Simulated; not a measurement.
## Molecular dynamics of Ag7O12

The input (input.yaml):

```yaml
accuracy: low
crystal:
  lattice:
    - [0.0, 5.00208, 5.00208]
    - [5.00208, 0.0, 5.00208]
    - [5.00208, 5.00208, 0.0]
  atoms:
    - { symbol: Ag, position: [0.14359741, 0.09760282, 0.09489181] }
    - { symbol: Ag, position: [0.62089519, 0.07863752, 0.16252479] }
    - { symbol: Ag, position: [0.09227859, 0.23369524, 0.56077998] }
    - { symbol: Ag, position: [0.11498339, 0.59929308, 0.16314559] }
    - { symbol: O, position: [0.69686961, 0.25144136, 0.28932404] }
    - { symbol: O, position: [-0.02583398, 0.60598436, -0.0476545] }
    - { symbol: O, position: [0.2717765, 0.63426312, 0.30050051] }
    - { symbol: O, position: [0.01543738, -0.01069551, 0.50480989] }
    - { symbol: O, position: [0.54731611, -0.05694157, -0.0027274] }
    - { symbol: O, position: [0.29012555, 0.27918265, 0.73551076] }
    - { symbol: Ag, position: [0.17442068, 0.64666266, 0.59593527] }
    - { symbol: Ag, position: [0.63227137, 0.58855892, 0.12868047] }
    - { symbol: Ag, position: [0.64371667, 0.13261697, 0.62989155] }
    - { symbol: O, position: [0.36741698, 0.81993089, 0.75701068] }
    - { symbol: O, position: [0.59279294, -0.24308008, 0.79456604] }
    - { symbol: O, position: [0.66466826, 0.64355569, 0.39522818] }
    - { symbol: O, position: [0.23931902, 0.21785316, 0.25347886] }
    - { symbol: O, position: [-0.37781496, 0.45788004, 0.58614768] }
    - { symbol: O, position: [0.89994295, 0.88668836, 0.1977654] }
basis:
  ecutwfc: 420.0
kpoints:
  mp_grid: { grid: [2, 2, 2] }
hamiltonian:
  xc: pbesol
scf:
  occupations: { method: fermi_dirac, width: 0.05 }
  lower_state_search: "off"
md:
  timestep: 1
  n_steps: 400
  ensemble: nvt_nose_hoover
  temperature: 1440.0
  initial_velocities: maxwell_boltzmann
  seed: 298529
  nose_hoover: { tau: 100.0, chain_length: 3 }
```

Run as:

```bash
$ dft run input.yaml --threads 2 --pin off --max-ram 5120MiB --backend cpu --events-out ev --progress --plain --runs-dir out
```

It goes on from the last frame of an earlier run, with new velocities.

Output, in part (step lines):

```
md step     0: t =     0.00 fs  T =  1440.0 K  F+E_penalty+E_count = -59349.16491083 eV  E_kin = 3.350419 eV  conserved = -59345.81449165 eV  (14 SCF iters)
md step     1: t =     1.00 fs  T =  1429.1 K  F+E_penalty+E_count = -59349.13928732 eV  E_kin = 3.325002 eV  conserved = -59345.81428548 eV  (11 SCF iters)
md step     2: t =     2.00 fs  T =  1436.9 K  F+E_penalty+E_count = -59349.15736062 eV  E_kin = 3.343216 eV  conserved = -59345.81415004 eV  (11 SCF iters)
md step     3: t =     3.00 fs  T =  1464.4 K  F+E_penalty+E_count = -59349.22125864 eV  E_kin = 3.407159 eV  conserved = -59345.81410979 eV  (11 SCF iters)
md step     4: t =     4.00 fs  T =  1511.8 K  F+E_penalty+E_count = -59349.33158566 eV  E_kin = 3.517373 eV  conserved = -59345.81421464 eV  (11 SCF iters)
md step     5: t =     5.00 fs  T =  1578.3 K  F+E_penalty+E_count = -59349.48668253 eV  E_kin = 3.672092 eV  conserved = -59345.81454764 eV  (6 SCF iters)
md step     6: t =     6.00 fs  T =  1661.6 K  F+E_penalty+E_count = -59349.68142006 eV  E_kin = 3.866022 eV  conserved = -59345.81523329 eV  (4 SCF iters)
md step     7: t =     7.00 fs  T =  1757.3 K  F+E_penalty+E_count = -59349.90548445 eV  E_kin = 4.088640 eV  conserved = -59345.81642747 eV  (5 SCF iters)
[... lines left out ...]
md step   400: t =   400.00 fs  T =  1707.4 K  F+E_penalty+E_count = -59353.33741474 eV  E_kin = 3.972479 eV  conserved = -59345.82180887 eV  (14 SCF iters)
```

The steps, from the saved trajectory:

```
time (fs)  T (K)  potential energy less start (eV)  conserved less start (meV/atom)
        0   1440                             0.000                             0.00
       13   1972                            -1.254                            -0.48
       26   1781                            -0.865                            -0.07
       39   1927                            -1.291                            -0.17
       52   1880                            -1.331                            -0.65
       65   1270                            -0.044                            -0.04
       78   1461                            -0.640                            -0.50
       91   1315                            -0.421                            -0.08
      104   1821                            -1.754                            -0.19
      117   1284                            -0.705                             0.01
      130   1505                            -1.393                            -0.13
      143   2009                            -2.801                            -0.30
      156   1520                            -1.929                            -0.20
      169   1618                            -2.372                            -0.20
      182   1618                            -2.609                            -0.25
      195   1165                            -1.716                            -0.12
      208   1610                            -2.880                            -0.29
      221   1334                            -2.338                            -0.18
      234   1629                            -3.100                            -0.32
      247   1634                            -3.179                            -0.28
      260   1716                            -3.440                            -0.23
      273   1762                            -3.630                            -0.27
      286   1554                            -3.237                            -0.21
      299   1504                            -3.207                            -0.22
      312   1498                            -3.274                            -0.27
      325   1380                            -3.071                            -0.26
      338   1552                            -3.539                            -0.37
      351   1376                            -3.193                            -0.27
      364   1341                            -3.165                            -0.18
      377   1313                            -3.158                            -0.21
      390   1479                            -3.595                            -0.30
```

All steps were run. The conserved energy stayed within 0.73 meV per atom of its start (net change -0.39 meV per atom), so the integration is sound. A run of 0.4 ps of so small a system gives no equilibrium averages. Limits of this set-up: coarse k mesh, odd electron count without spin, no spin, though dangling bonds at a vacancy may carry it, a small cell, in which the defect meets its images, a typed lattice constant that wasn't relaxed here, low accuracy level.

Mean squared displacements from the first frame to the last, about the centre of mass: Ag 0.14 Å², O 1.45 Å².

Last frame:

```xyz
19
Lattice="0.0000 5.0021 5.0021 5.0021 0.0000 5.0021 5.0021 5.0021 0.0000" Properties=species:S:1:pos:R:3
Ag 1.264 1.181 1.273
Ag 1.211 3.816 3.700
Ag 3.607 3.848 1.342
Ag 3.828 1.055 3.525
O 2.743 4.873 4.763
O 2.522 -0.303 2.562
O 4.730 2.438 4.756
O 2.714 2.748 0.010
O 0.043 2.571 2.489
O 4.804 5.164 2.687
Ag 6.284 3.767 3.840
Ag 3.600 3.619 6.087
Ag 3.910 6.474 4.015
O 7.446 5.854 5.628
O 1.448 5.996 -0.173
O 6.475 6.727 7.587
O 2.530 2.567 2.527
O 5.265 1.532 2.155
O 4.673 4.849 9.876
```

Time of the run: 8.9 min on 2 threads of AMD EPYC 9R05 (Zen 5), on a shared host, peak memory 0.96 GiB.
